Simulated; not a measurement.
# YbTl: stress in a strained cell

YbTl is deformed so: equal xy, yz and zx engineering shear strains of +2 %. What stress and forces result, by LAPW, PAW and all-electron datasets made for the crystal?

Computed with an electronic-structure code (DFT PBE, scalar-relativistic, unless a step's input says otherwise).

## (1) The starting structure

Symmetry: Pm-3m, No. 221, cubic system. Conventional cell: a = 3.826 Å, b = 3.826 Å, c = 3.826 Å, α = 90.00°, β = 90.00°, γ = 90.00°. Around Yb (site symmetry m-3m) lie 8 Tl at 3.31 Å. Tl (site symmetry m-3m) is surrounded by 8 Yb at 3.31 Å.

Structure file:

```xyz
2
Lattice="3.8260 0.0000 0.0000 0.0000 3.8260 0.0000 0.0000 0.0000 3.8260" Properties=species:S:1:pos:R:3 pbc="T T T"
Yb    1.9130    1.9130    1.9130
Tl    0.0000    0.0000    0.0000
```

Atoms are numbered in the order of the input: Yb1, Tl2.

## (2) The deformed structure

Space group Pm-3m before, R-3m after.

## (3) Full-potential LAPW

The input, input.yaml:

```yaml
crystal:
  lattice:
    - [3.826, 0.03826, 0.03826]
    - [0.03826, 3.826, 0.03826]
    - [0.03826, 0.03826, 3.826]
  atoms:
    - { symbol: Yb, position: [0.5, 0.5, 0.5] }
    - { symbol: Tl, position: [0.0, 0.0, 0.0] }
kpoints:
  mp_grid: { grid: [11, 11, 11] }
scf:
  occupations: { method: fermi_dirac, width: 0.03 }
hamiltonian:
  xc: pbe
  pseudopotentials: { kind: all_electron, lapw: { basis_error: 0.0005 } }
output:
  forces: true
  stress: true
  eigenvalues: true
```

On the command line:

```console
$ dft run input.yaml --threads 1 --pin off --max-ram 3072MiB --backend cpu --events-out ev --progress --plain --runs-dir out
```

The log of the run:

```text
LAPW: plane waves up to 7.758 Å⁻¹, error target 5.0e-4 eV per atom; small_component_spin mean_spin; Yb in spheres of 1.750 Å, 34 of its electrons in bands, Dirac shells []; Tl in spheres of 1.542 Å, 35 of its electrons in bands, Dirac shells []
Engine: dft
Pseudopotentials: kind: all_electron
Pseudopotential: Yb, LAPW, valence charge 34, Koelling and Harmon's equation, gaussian nucleus
Pseudopotential: Tl, LAPW, valence charge 35, Koelling and Harmon's equation, gaussian nucleus
Functional definition: PBE
  parameter kappa = 0.804
  parameter beta = 0.06672455060314922
  exchange = pbe_x(kappa = kappa, mu = beta*pi^2/3)
  correlation = pbe_c(beta = beta)
Crystal: 2 atoms, lattice volume = 55.989 Å³
Basis set: ecut = 229.32803818971644 eV, 449 PW (Γ), exchange–correlation at level 2
Bands: 42, of which v1, the nominal top of the filled ones, is band 35 counted from 1 (34 counted from 0)
Symmetry: 12 space group operations
Space group: R-3m (ITA 166), of the structure as read, at distance tolerance 3.8e-5 Å
k-points: 146 of 1331
Non-local potential: Yb, projectors of the file, none
Non-local potential: Tl, projectors of the file, none
Initial density: superposition of atomic densities (chi_scale 0.1, normalization cell)
Initial wavefunctions: plane waves of lowest kinetic energy (no species holds an atomic orbital)
Functional: x = pbe(κ = 0.804, μ = 0.2195149727645171), c = pbe(β = 0.06672455060314922)
iter 1 solved again at ethr=6.36e-3 eV; its pass at ethr=1.00e-1 eV (dr2=4.39e0 eV) is discarded
SCF iter   1: F=—  HF=-933322.911632 eV  |F-HF|=—  |Δ(HF+E_count)|=         —  Δρ=6.03e-2  dr2=4.39e0  ethr=6.36e-3  ⟨swp⟩=2.0  Hψ=37522  notcnv=0
preconditioner: auto → Kerker (q_TF=auto, 2.825 Å⁻¹)  [metal: Δε(μ)=0.001 eV  Ē_g=11.903 eV  σ=0.030 eV  W_gap=0.01  n_scr=20 (ndim 8)  ℏωp=29.4 eV  f_vac=0.000  D(μ)=33.12/eV (n_scr^D=1038)]
SCF iter   2: F=—  HF=-933390.719666 eV  |F-HF|=—  |Δ(HF+E_count)|=    6.78e1  Δρ=6.26e-2  dr2=5.27e0  ethr=6.36e-3  ⟨swp⟩=3.0  Hψ=18626  notcnv=0  recentre
iter 3 solved again at ethr=5.17e-4 eV; its pass at ethr=6.36e-3 eV (dr2=3.57e-1 eV) is discarded
SCF iter   3: F=—  HF=-933330.294625 eV  |F-HF|=—  |Δ(HF+E_count)|=    6.04e1  Δρ=1.81e-2  dr2=3.56e-1  ethr=5.17e-4  ⟨swp⟩=2.0  Hψ=30829  notcnv=0
SCF iter   4: F=—  HF=-933322.465596 eV  |F-HF|=—  |Δ(HF+E_count)|=    7.83e0  Δρ=1.22e-2  dr2=1.38e-1  ethr=5.17e-4  ⟨swp⟩=2.8  Hψ=17792  notcnv=0
SCF iter   5: F=—  HF=-933321.070393 eV  |F-HF|=—  |Δ(HF+E_count)|=    1.40e0  Δρ=8.60e-3  dr2=5.94e-2  ethr=2.00e-4  ⟨swp⟩=2.0  Hψ=18556  notcnv=0
SCF iter   6: F=—  HF=-933320.186412 eV  |F-HF|=—  |Δ(HF+E_count)|=         —  Δρ=2.30e-3  dr2=3.21e-3  ethr=8.61e-5  ⟨swp⟩=3.0  Hψ=19395  notcnv=0
the basis was enlarged: its passes take 393.1 KiB over the memory plan, 1 of 1 planned eigensolver slots
SCF iter   7: F=—  HF=-933320.547076 eV  |F-HF|=—  |Δ(HF+E_count)|=   3.61e-1  Δρ=1.89e-2  dr2=4.91e-1  ethr=4.66e-6  ⟨swp⟩=3.0  Hψ=20653  notcnv=0
SCF iter   8: F=—  HF=-933320.251143 eV  |F-HF|=—  |Δ(HF+E_count)|=   2.96e-1  Δρ=7.64e-3  dr2=8.18e-2  ethr=4.66e-6  ⟨swp⟩=3.0  Hψ=19863  notcnv=0
SCF iter   9: F=—  HF=-933320.195696 eV  |F-HF|=—  |Δ(HF+E_count)|=   5.54e-2  Δρ=2.49e-3  dr2=8.44e-3  ethr=4.66e-6  ⟨swp⟩=2.0  Hψ=18270  notcnv=0
SCF iter  10: F=—  HF=-933320.181171 eV  |F-HF|=—  |Δ(HF+E_count)|=   1.45e-2  Δρ=5.51e-4  dr2=1.74e-4  ethr=4.66e-6  ⟨swp⟩=2.0  Hψ=17950  notcnv=0
SCF iter  11: F=—  HF=-933320.180709 eV  |F-HF|=—  |Δ(HF+E_count)|=   4.62e-4  Δρ=1.93e-4  dr2=1.57e-5  ethr=2.52e-7  ⟨swp⟩=2.0  Hψ=18203  notcnv=0
SCF iter  12: F=—  HF=-933320.180716 eV  |F-HF|=—  |Δ(HF+E_count)|=   7.39e-6  Δρ=1.62e-4  dr2=4.31e-5  ethr=2.27e-8  ⟨swp⟩=2.0  Hψ=18200  notcnv=0
SCF iter  13: F=—  HF=-933320.180682 eV  |F-HF|=—  |Δ(HF+E_count)|=   3.41e-5  Δρ=4.20e-5  dr2=2.01e-6  ethr=2.27e-8  ⟨swp⟩=2.0  Hψ=18201  notcnv=0
SCF iter  14: F=—  HF=-933320.180684 eV  |F-HF|=—  |Δ(HF+E_count)|=   1.87e-6  Δρ=5.43e-5  dr2=4.25e-6  ethr=2.91e-9  ⟨swp⟩=2.0  Hψ=18201  notcnv=0
SCF iter  15: F=—  HF=-933320.180681 eV  |F-HF|=—  |Δ(HF+E_count)|=   3.17e-6  Δρ=2.15e-5  dr2=6.16e-7  ethr=2.91e-9  ⟨swp⟩=2.0  Hψ=18201  notcnv=0
SCF iter  16: F=—  HF=-933320.180680 eV  |F-HF|=—  |Δ(HF+E_count)|=   6.11e-7  Δρ=6.35e-6  dr2=3.49e-8  ethr=8.92e-10  ⟨swp⟩=2.0  Hψ=18201  notcnv=0
SCF iter  17: F=-933320.180680 eV  HF=-933320.180680 eV  |F-HF|=7.57e-9  |Δ(HF+E_count)|=   2.35e-8  Δρ=1.83e-6  dr2=1.51e-9  ethr=5.05e-11  ⟨swp⟩=2.0  Hψ=18201  notcnv=0
SCF 1 converged in 17 iterations: F = -933320.180680 eV  dr2 = 1.51e-9
SCF converged after 17 iterations
Free energy (F): -933320.180680 eV
Harris-Foulkes:  -933320.180680 eV  (|F-HF|=7.57e-9)
Internal energy: -933320.174791 eV  (E = F + TS)
E sigma→0 (E₀):  -933320.177736 eV
Entropy (-TS):   -0.005890 eV (-2.945 meV/atom)
Fermi energy:    15.887927 eV
--- Per-component energies (eV) ---
  E_band       = -3263.912852
  E_kinetic    = 1055552.822927
  E_xc         = -18361.532026
  E_electrostatic = -1970511.465692  (all electrons and nuclei)
  E_smearing   = -0.005890  (= −TS)
  E_closure    = 0.000000  (closes the sum)
  E_atoms      = -933315.446069  (free atoms, spherical and without spin; not in F)
  Σ components = -933320.180680   (vs F -933320.180680, Δ=0.00e0)
  Basis errors (estimates in eV, not in F): energy 9.5e-5 per atom: plane waves 6.2e-5 (3.2e-5 summed), levels above the bands 6.9e-122, relativity 2.3e-8, radial functions 3.2e-5, core shells 1.6e-7; eigenvalues (radial functions only) 8.9e-7; not estimated: angular momenta, meshes, grids; target (lapw.basis_error) 5.0e-4; muffin-tin radii Yb 1.750 Å, Tl 1.542 Å
--- Forces (eV/Å), atoms counted from 1 ---
  atom   1  Yb     0.00000000    -0.00000000    -0.00000000
  atom   2  Tl    -0.00000000     0.00000000     0.00000000
  max |Σ_I F_I| component: 6.63e-32 eV/Å
--- Stress (GPa, compression-positive) ---
        0.973637      -0.640412      -0.640412
       -0.640412       0.973637      -0.640412
       -0.640412      -0.640412       0.973637
  P = ⅓ Tr σ = 0.9736 GPa (9.736 kbar)
--- Band table (eV; the first three rows and the last of 146) ---
  k-point 0: bands = ["-159.3082", "-159.3082", "-159.3062", "-159.2774", "-159.2774", "-110.7840", "-94.1077", "-94.1033", "-94.1033", "-94.1031", "-94.0998", "-94.0998", "-94.0995", "-56.0005", "-56.0005", "-55.9950", "-35.6686", "-8.0063", "-8.0063", "-8.0004", "4.3156", "4.3156", "4.5139", "4.5139", "4.5410", "7.1327", "15.5205", "15.5205", "15.5215", "15.5364", "15.5372", "15.5372", "15.5544", "16.9736", "16.9736", "19.1539", "19.1539", "19.2114", "20.4049", "21.1111", "21.1111", "21.2371"]
  k-point 1: bands = ["-159.3082", "-159.3082", "-159.3062", "-159.2774", "-159.2774", "-110.7840", "-94.1077", "-94.1033", "-94.1033", "-94.1031", "-94.0998", "-94.0998", "-94.0995", "-56.0006", "-56.0005", "-55.9950", "-35.6683", "-8.0168", "-8.0055", "-8.0010", "4.3180", "4.3341", "4.5098", "4.5131", "4.5382", "7.2327", "15.5014", "15.5244", "15.5252", "15.5359", "15.5385", "15.5389", "15.5545", "16.6439", "16.9922", "18.6796", "18.9125", "18.9804", "21.0610", "21.3035", "21.4231", "21.5969"]
  k-point 2: bands = ["-159.3082", "-159.3082", "-159.3062", "-159.2774", "-159.2774", "-110.7840", "-94.1077", "-94.1033", "-94.1033", "-94.1031", "-94.0998", "-94.0998", "-94.0995", "-56.0007", "-56.0005", "-55.9951", "-35.6676", "-8.0485", "-8.0034", "-7.9992", "4.3245", "4.3833", "4.4991", "4.5080", "4.5339", "7.5277", "15.2699", "15.5276", "15.5345", "15.5417", "15.5436", "15.5479", "15.5551", "15.7585", "17.0429", "18.4423", "18.5495", "18.7672", "21.0876", "22.0087", "22.1201", "22.7286"]
  k-point 145: bands = ["-159.3082", "-159.3082", "-159.3062", "-159.2774", "-159.2774", "-110.7840", "-94.1077", "-94.1033", "-94.1033", "-94.1031", "-94.0998", "-94.0998", "-94.0995", "-56.0011", "-56.0011", "-55.9957", "-35.6582", "-8.1148", "-8.1128", "-8.1128", "4.3851", "4.3912", "4.3987", "4.7000", "4.7002", "11.3367", "14.1334", "14.2297", "14.4424", "15.5467", "15.5478", "15.5519", "15.5809", "15.5839", "15.5854", "15.6872", "19.6912", "19.9083", "20.1398", "22.1169", "22.7317", "22.7436"]
```

It took 1.8 min on 1 thread of Arm Neoverse V1, shared host; peak memory 0.8 GiB.

Read from it: pressure 0.97 GPa; no gap.

## (4) Frozen-core PAW

Changes to input.yaml since step 3:

```diff
@@ -14,3 +14,3 @@
   xc: pbe
-  pseudopotentials: { kind: all_electron, lapw: { basis_error: 0.0005 } }
+  pseudopotentials: { kind: paw }
 output:
@@ -19 +19,2 @@
   eigenvalues: true
+  efg: { contact_densities: true }
```

On the command line:

```console
$ dft run input.yaml --threads 1 --pin off --max-ram 3072MiB --backend cpu --events-out ev --progress --plain --runs-dir out
```

The log of the run:

```text
Yb, Tl: output.efg is read without spin–orbit coupling, which moves field gradients at and beside such atoms by some per cent and up to a factor of two; PAW files take it under magnetization.noncollinear and magnetization.spin_orbit
[... 1 set-up line as earlier in the session ...]
Pseudopotentials: kind: paw
Pseudopotential: Yb, paw, valence charge 24, recommended cutoff 420 eV (normal)
Pseudopotential: Tl, paw, valence charge 13, recommended cutoff 420 eV (normal)
[... 5 set-up lines as earlier in the session ...]
Crystal: 2 atoms, lattice volume = 55.989 Å³
Basis set: ecut = 420 eV, 1087 PW (Γ), exchange–correlation on 54×54×54 points (8 copies of the dense FFT grid, shifted against one another)
Bands: 23, of which v1, the nominal top of the filled ones, is band 19 counted from 1 (18 counted from 0)
[... 2 set-up lines as earlier in the session ...]
k-points: 146 of 1331
Non-local potential: Yb, projectors of the file, l = 0: 3, l = 1: 2, l = 2: 2, l = 3: 3
Non-local potential: Tl, projectors of the file, l = 0: 2, l = 1: 2, l = 2: 2, l = 3: 1
PAW form: soft (Blöchl's): semilocal exchange-correlation on the pseudo side does not see the compensation charge
PAW one-centre angular grid: Yb, 590 points (default); XC on 64 Gauss nodes
PAW one-centre angular grid: Tl, 590 points (default); XC on 64 Gauss nodes
Initial density: superposition of atomic densities (neutral atoms: chi_scale 0, normalization atom), corrected by the library's trained network
Initial wavefunctions: pseudopotential atomic-orbital guess
[... 1 set-up line as earlier in the session ...]
SCF iter   1: F=—  HF=-25240.005844 eV  |F-HF|=—  |Δ(HF+E_count)|=         —  Δρ=1.92e-2  dr2=1.90e-1  ethr=1.77e-3  ⟨swp⟩=5.7  Hψ=15812  notcnv=0
preconditioner: auto → Kerker (q_TF=auto, 2.546 Å⁻¹)  [metal: Δε(μ)=0.034 eV  Ē_g=10.965 eV  σ=0.030 eV  W_gap=0.27  n_scr=18 (ndim 8)  ℏωp=29.4 eV  f_vac=0.000  D(μ)=1.36/eV (n_scr^D=6)]
SCF iter   2: F=—  HF=-25239.982230 eV  |F-HF|=—  |Δ(HF+E_count)|=   2.36e-2  Δρ=4.44e-3  dr2=1.35e-2  ethr=5.14e-4  ⟨swp⟩=2.4  Hψ=7176  notcnv=0  defer=14
SCF iter   3: F=—  HF=-25239.978629 eV  |F-HF|=—  |Δ(HF+E_count)|=   3.60e-3  Δρ=2.35e-3  dr2=5.15e-3  ethr=3.66e-5  ⟨swp⟩=1.9  Hψ=4711  notcnv=0  defer=29
SCF iter   4: F=—  HF=-25239.976938 eV  |F-HF|=—  |Δ(HF+E_count)|=   1.69e-3  Δρ=4.68e-4  dr2=1.97e-4  ethr=1.39e-5  ⟨swp⟩=2.2  Hψ=5217  notcnv=0  defer=29
SCF iter   5: F=—  HF=-25239.977175 eV  |F-HF|=—  |Δ(HF+E_count)|=   2.36e-4  Δρ=2.79e-4  dr2=3.19e-5  ethr=5.31e-7  ⟨swp⟩=2.2  Hψ=5611  notcnv=0  defer=29
SCF iter   6: F=—  HF=-25239.977173 eV  |F-HF|=—  |Δ(HF+E_count)|=   1.45e-6  Δρ=1.43e-4  dr2=1.29e-5  ethr=8.61e-8  ⟨swp⟩=2.1  Hψ=5972  notcnv=0  defer=29
SCF iter   7: F=—  HF=-25239.977171 eV  |F-HF|=—  |Δ(HF+E_count)|=   2.25e-6  Δρ=2.90e-5  dr2=3.70e-7  ethr=3.48e-8  ⟨swp⟩=2.2  Hψ=4903  notcnv=0  defer=29
SCF iter   8: F=-25239.977171 eV  HF=-25239.977171 eV  |F-HF|=7.57e-8  |Δ(HF+E_count)|=   9.96e-8  Δρ=1.36e-5  dr2=8.42e-8  ethr=2.70e-10  ⟨swp⟩=8.5  Hψ=20152  notcnv=0
SCF 1 converged in 8 iterations: F = -25239.977171 eV  dr2 = 8.42e-8
SCF converged after 8 iterations
Free energy (F): -25239.977171 eV
Harris-Foulkes:  -25239.977171 eV  (|F-HF|=7.57e-8)
Internal energy: -25239.971270 eV  (E = F + TS)
E sigma→0 (E₀):  -25239.974220 eV
Entropy (-TS):   -0.005901 eV (-2.950 meV/atom)
Fermi energy:    12.444458 eV
--- Per-component energies (eV) ---
  E_band       = 76.514729
  E_kinetic    = 690.297824
  E_local      = -6950.837866  (includes V_loc(G=0)·N_el)
  E_nonlocal   = 866.340385
  E_hartree    = 2987.595977
  E_xc         = -394.543803
  E_vxc        = -346.507013  (∫ρ·V_xc dr)
  E_paw        = -17519.360267  (= ΣΔE_a)
  E_vpaw       = -157.999628  (= ΣTr[D̂ρ^β])
  E_aug_tail   = 0.000036  (compensation charges beyond the density's cutoff)
  E_ewald      = -4919.463557
  E_smearing   = -0.005901  (= −TS)
  E_closure    = -0.000000  (closes the sum)
  Σ components = -25239.977171   (vs F -25239.977171, Δ=0.00e0)
--- Forces (eV/Å), atoms counted from 1 ---
  atom   1  Yb     0.00000000     0.00000000     0.00000000
  atom   2  Tl    -0.00000000     0.00000000     0.00000000
  max |Σ_I F_I| component: 7.47e-29 eV/Å
--- Stress (GPa, compression-positive) ---
        0.967635      -0.640031      -0.640031
       -0.640031       0.967635      -0.640031
       -0.640031      -0.640031       0.967635
  P = ⅓ Tr σ = 0.9676 GPa (9.676 kbar)
--- PAW observables at the nuclei: V_zz in 10²¹ V/m², potentials from the cell's mean, atoms counted from 1 ---
  atom   1  Yb V_zz =    +1.804455   η = 0.0000   by run symmetry: allowed
            electrostatic potential = -13562.929881 V   contact ρ = 6428969.067879 e/Å³
  atom   2  Tl V_zz =    +2.716794   η = 0.0000   by run symmetry: allowed
            electrostatic potential = -17135.968949 V   contact ρ = 15283525.523316 e/Å³
--- Band table (eV; the first three rows and the last of 146) ---
  k-point 0: bands = ["-39.1179", "-11.4545", "-11.4545", "-11.4486", "0.8644", "0.8644", "1.0620", "1.0620", "1.0897", "3.6888", "12.0777", "12.0777", "12.0787", "12.0935", "12.0944", "12.0944", "12.1115", "13.5285", "13.5285", "15.7107", "15.7107", "15.7685", "16.9585"]
  k-point 1: bands = ["-39.1176", "-11.4650", "-11.4537", "-11.4493", "0.8668", "0.8829", "1.0580", "1.0613", "1.0869", "3.7888", "12.0586", "12.0816", "12.0824", "12.0931", "12.0957", "12.0961", "12.1116", "13.1991", "13.5471", "15.2354", "15.4689", "15.5370", "17.6154"]
  k-point 2: bands = ["-39.1169", "-11.4967", "-11.4516", "-11.4474", "0.8733", "0.9321", "1.0473", "1.0563", "1.0826", "4.0837", "11.8262", "12.0848", "12.0917", "12.0989", "12.1008", "12.1051", "12.1122", "12.3150", "13.5978", "14.9983", "15.1056", "15.3225", "17.6420"]
  k-point 145: bands = ["-39.1075", "-11.5630", "-11.5610", "-11.5609", "0.9335", "0.9395", "0.9477", "1.2483", "1.2485", "7.8929", "10.6895", "10.7856", "10.9985", "12.1040", "12.1051", "12.1092", "12.1381", "12.1411", "12.1426", "12.2443", "16.2463", "16.4635", "16.6949"]
```

Wall time 14 s (1 thread of Arm Neoverse V1, shared host); peak memory 0.5 GiB.

This run gives: pressure 0.97 GPa; no gap; Vzz Yb1 1.80 (η = 0.00), Tl2 2.72 (η = 0.00) (10²¹ V/m²).

[end of part 1 of 2]
